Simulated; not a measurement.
# CH2AlClN2: inputs that go wrong

Aim: try 3 inputs for CH2AlClN2 as typed, read how each ends, and find what has to change.

The runs use an electronic-structure code, Gaussian basis; the settings change from run to run.

### Step 1. The molecule

An earlier PBE0-D4 in a triple-zeta def2 set relaxation fixed the geometry.

7 atoms, charge 0, spin multiplicity 1.

Atoms are counted from 1 here; the program's logs count them from 0.

Angles: Cl1–Al2–N3 144.7°, Cl1–Al2–C4 177.8°, Cl1–Al2–N5 136.6°, N3–Al2–C4 37.5°, N3–Al2–N5 78.6°, C4–Al2–N5 41.1°, Al2–N3–C4 82.5°, Al2–C4–N3 60.0°, Al2–C4–N5 57.8°, Al2–C4–H6 176.3°, N3–C4–N5 117.8°, N3–C4–H6 123.7°, N5–C4–H6 118.5°, Al2–N5–C4 81.0°, Al2–N5–H7 157.0°, C4–N5–H7 122.0°.

### Step 2. Input 1

File in.yaml:

```yaml
crystal:
  periodic: [false, false, false]
  atoms:
    - {symbol: Cl, position_ang: [-0.502419, -2.181695, 0.132200]}
    - {symbol: Al, position_ang: [-0.201351, -0.764526, 0.187063]}
    - {symbol: N, position_ang: [-0.114667, 0.254887, 0.852255]}
    - {symbol: C, position_ang: [0.114745, 0.575989, 0.226674]}
    - {symbol: N, position_ang: [0.122181, 0.117236, -0.508652]}
    - {symbol: H, position_ang: [0.288085, 1.216229, 0.156478]}
    - {symbol: H, position_ang: [0.270773, 0.416107, -1.041115]}
basis:
  gaussian: {orbitals: x2c-TZVPPall}
hamiltonian: {xc: {name: B3LYP}, dispersion: d3bj}
accuracy: high
output: {forces: true}
```

Command:

```
dft run in.yaml --threads 2 --pin off --events-out ev --progress --plain --max-ram 4352MiB
```

Output, shortened:

```text
Functional definition: B3LYP
  name "B3LYP"
  cite "Stephens, Devlin, Chabalowski & Frisch, J. Phys. Chem. 98, 11623 (1994) doi:10.1021/j100096a001"
  cite "Becke, Phys. Rev. A 38, 3098 (1988) doi:10.1103/PhysRevA.38.3098"
  cite "Lee, Yang & Parr, Phys. Rev. B 37, 785 (1988) doi:10.1103/PhysRevB.37.785"
  cite "Vosko, Wilk & Nusair, Can. J. Phys. 58, 1200 (1980) doi:10.1139/p80-159"
[...]
3171 factors; integrals over basis functions are off by at most 4.1e-9 eV
[...]
mean field -23117.35094547 eV, -849.5469777429 hartree, gradient 9.1e-8 eV, S^2 0.000000; 0 other end points of the search recorded, 0 dependent functions left out
[...]
reference -23117.35097898 eV, -849.5469789743 hartree; 26, 26 occupied and 179, 179 virtual orbitals, 3171 factors
Total energy: -23117.69711339 eV, -849.5596991792 hartree
Relativity: scalar
Atom 0 at    -0.502419    -2.181695     0.132200 Å, force   -10.382640   -49.042697    -1.508538 eV/Å
Atom 1 at    -0.201351    -0.764526     0.187063 Å, force   -13.545382   -51.196209    13.054825 eV/Å
Atom 2 at    -0.114667     0.254887     0.852255 Å, force   -70.242052   -55.791089   242.373714 eV/Å
Atom 3 at     0.114745     0.575989     0.226674 Å, force    54.141365   111.161720   -89.021987 eV/Å
Atom 4 at     0.122181     0.117236    -0.508652 Å, force     7.495174   -43.850525  -100.923066 eV/Å
Atom 5 at     0.288085     1.216229     0.156478 Å, force    16.319475    57.550137    -6.138687 eV/Å
Atom 6 at     0.270773     0.416107    -1.041115 Å, force    16.214059    31.168663   -57.836261 eV/Å
Dipole moment:     0.030700    -0.203696    -0.365015 e Å
```

Wall time 14 s (2 threads of INTEL XEON PLATINUM 8581C at 2.30GHz, shared host); peak memory 1.1 GiB.

What is wrong: It ended without an error, which proves nothing about the input. The geometry is squeezed well below its size. The shortest distance is 0.63 Å (N5–H7), against 1.00 Å in the relaxed molecule. Its energy is no property of the relaxed molecule. Cure: use the relaxed coordinates.

### Step 3. Input 2

File in.yaml:

```yaml
crystal:
  periodic: [false, false, false]
  atoms:
    - {symbol: Cl, position_ang: [-0.430645, -1.870024, 0.154233]}
    - {symbol: Al, position_ang: [-0.201351, -0.764526, 0.187063]}
    - {symbol: N, position_ang: [-0.098286, 0.218475, 0.852255]}
    - {symbol: C, position_ang: [0.098353, 0.671988, 0.226674]}
    - {symbol: N, position_ang: [0.142545, 0.136775, -0.593428]}
    - {symbol: H, position_ang: [0.246930, 1.418933, 0.156478]}
    - {symbol: H, position_ang: [0.315902, 0.416107, -1.041115]}
basis:
  gaussian: {orbitals: STO-3G}
hamiltonian: {xc: {name: B3LYP}}
scf: {lower_state_search: light}
```

The command is unchanged.

Output, shortened:

```text
Functional definition: B3LYP
  name "B3LYP"
  cite "Stephens, Devlin, Chabalowski & Frisch, J. Phys. Chem. 98, 11623 (1994) doi:10.1021/j100096a001"
  cite "Becke, Phys. Rev. A 38, 3098 (1988) doi:10.1103/PhysRevA.38.3098"
  cite "Lee, Yang & Parr, Phys. Rev. B 37, 785 (1988) doi:10.1103/PhysRevB.37.785"
  cite "Vosko, Wilk & Nusair, Can. J. Phys. 58, 1200 (1980) doi:10.1139/p80-159"
[...]
438 factors; integrals over basis functions are off by at most 4.1e-5 eV
[...]
mean field -22763.90431372 eV, -836.5580536007 hartree, gradient 6.3e-5 eV, S^2 0.000000; 0 other end points of the search recorded, 0 dependent functions left out
reference -22763.90444864 eV, -836.5580585590 hartree; 26, 26 occupied and 9, 9 virtual orbitals, 438 factors
Total energy: -22763.90444864 eV, -836.5580585590 hartree
```

It took 0.35 s on 2 threads of INTEL XEON PLATINUM 8581C at 2.30GHz, shared host.

Diagnosis: The run converged, but a converged run isn't a right one. The geometry is squeezed well below its size. The shortest distance is 0.56 Å (N5–H7), against 1.00 Å in the relaxed molecule. Its energy is no property of the relaxed molecule. To mend it, use the relaxed coordinates.

### Step 4. Input 3

File in.yaml:

```yaml
crystal:
  periodic: [false, false, false]
  atoms:
    - {symbol: Cl, position_ang: [-0.717741, -3.116707, 0.220333]}
    - {symbol: Al, position_ang: [-0.287644, -1.092179, 0.311771]}
    - {symbol: N, position_ang: [-0.163810, 0.364125, 1.420425]}
    - {symbol: C, position_ang: [0.163921, 0.959982, 0.323821]}
    - {symbol: N, position_ang: [0.203636, 0.195393, -0.847754]}
    - {symbol: H, position_ang: [0.411549, 2.027048, 0.260797]}
    - {symbol: H, position_ang: [0.451289, 0.594438, -1.735192]}
basis:
  gaussian: {orbitals: def2-TZVP, final_grid: {core_spheres: 1, valence_spheres: 1, degree: 5}}
hamiltonian: {xc: {name: PBE}}
output: {forces: true}
```

The command is unchanged.

Output, shortened:

```text
Functional definition: PBE
  name "PBE"
  cite "Perdew, Burke & Ernzerhof, Phys. Rev. Lett. 77, 3865 (1996) doi:10.1103/PhysRevLett.77.3865"
  parent pbe
[...]
1093 factors; their error is unknown
[...]
mean field -23146.76148257 eV, -850.6277950459 hartree, gradient 4.6e-5 eV, S^2 0.000000; 0 other end points of the search recorded, 0 dependent functions left out
[...]
reference -23146.76153501 eV, -850.6277969730 hartree; 26, 26 occupied and 153, 153 virtual orbitals, 1093 factors
Total energy: -23146.76153501 eV, -850.6277969730 hartree
Atom 0 at    -0.717741    -3.116707     0.220333 Å, force     0.731171     3.603619     0.369127 eV/Å
Atom 1 at    -0.287644    -1.092179     0.311771 Å, force     0.210194     0.357946    -0.725738 eV/Å
Atom 2 at    -0.163810     0.364125     1.420425 Å, force     6.907823    11.536524   -24.375437 eV/Å
Atom 3 at     0.163921     0.959982     0.323821 Å, force    -6.587223   -21.080839    10.746579 eV/Å
Atom 4 at     0.203636     0.195393    -0.847754 Å, force     1.330041    10.744755     5.855773 eV/Å
Atom 5 at     0.411549     2.027048     0.260797 Å, force    -0.365497    -1.386817     0.339423 eV/Å
Atom 6 at     0.451289     0.594438    -1.735192 Å, force    -2.226508    -3.775188     7.790272 eV/Å
Dipole moment:     0.097082     0.092556    -0.428257 e Å
```

It took 1.4 s on 2 threads of INTEL XEON PLATINUM 8581C at 2.30GHz, shared host.

**Diagnosis.** It ended without an error, which proves nothing about the input. The integration grid is far too coarse. Its energy carries the error of the grid. Cure: drop final_grid and take the default grid.

### Step 5. How the tries ended

| input | level | ended | cause | time |
| --- | --- | --- | --- | --- |
| 1 | B3LYP/x2c-TZVPPall | converged | the geometry is squeezed well below its size | 14 s |
| 2 | B3LYP/STO-3G | converged | the geometry is squeezed well below its size | 0.35 s |
| 3 | PBE/def2-TZVP | converged | the integration grid is far too coarse | 1.4 s |

3 converged. The dangerous case is the input that converges on a wrong geometry, charge, spin, basis or grid: often only a look at the input shows it.

Hardware for the timed runs behind this: 2 threads of Intel Xeon Platinum 8581C. The machines were shared with other jobs. The program was a development build.
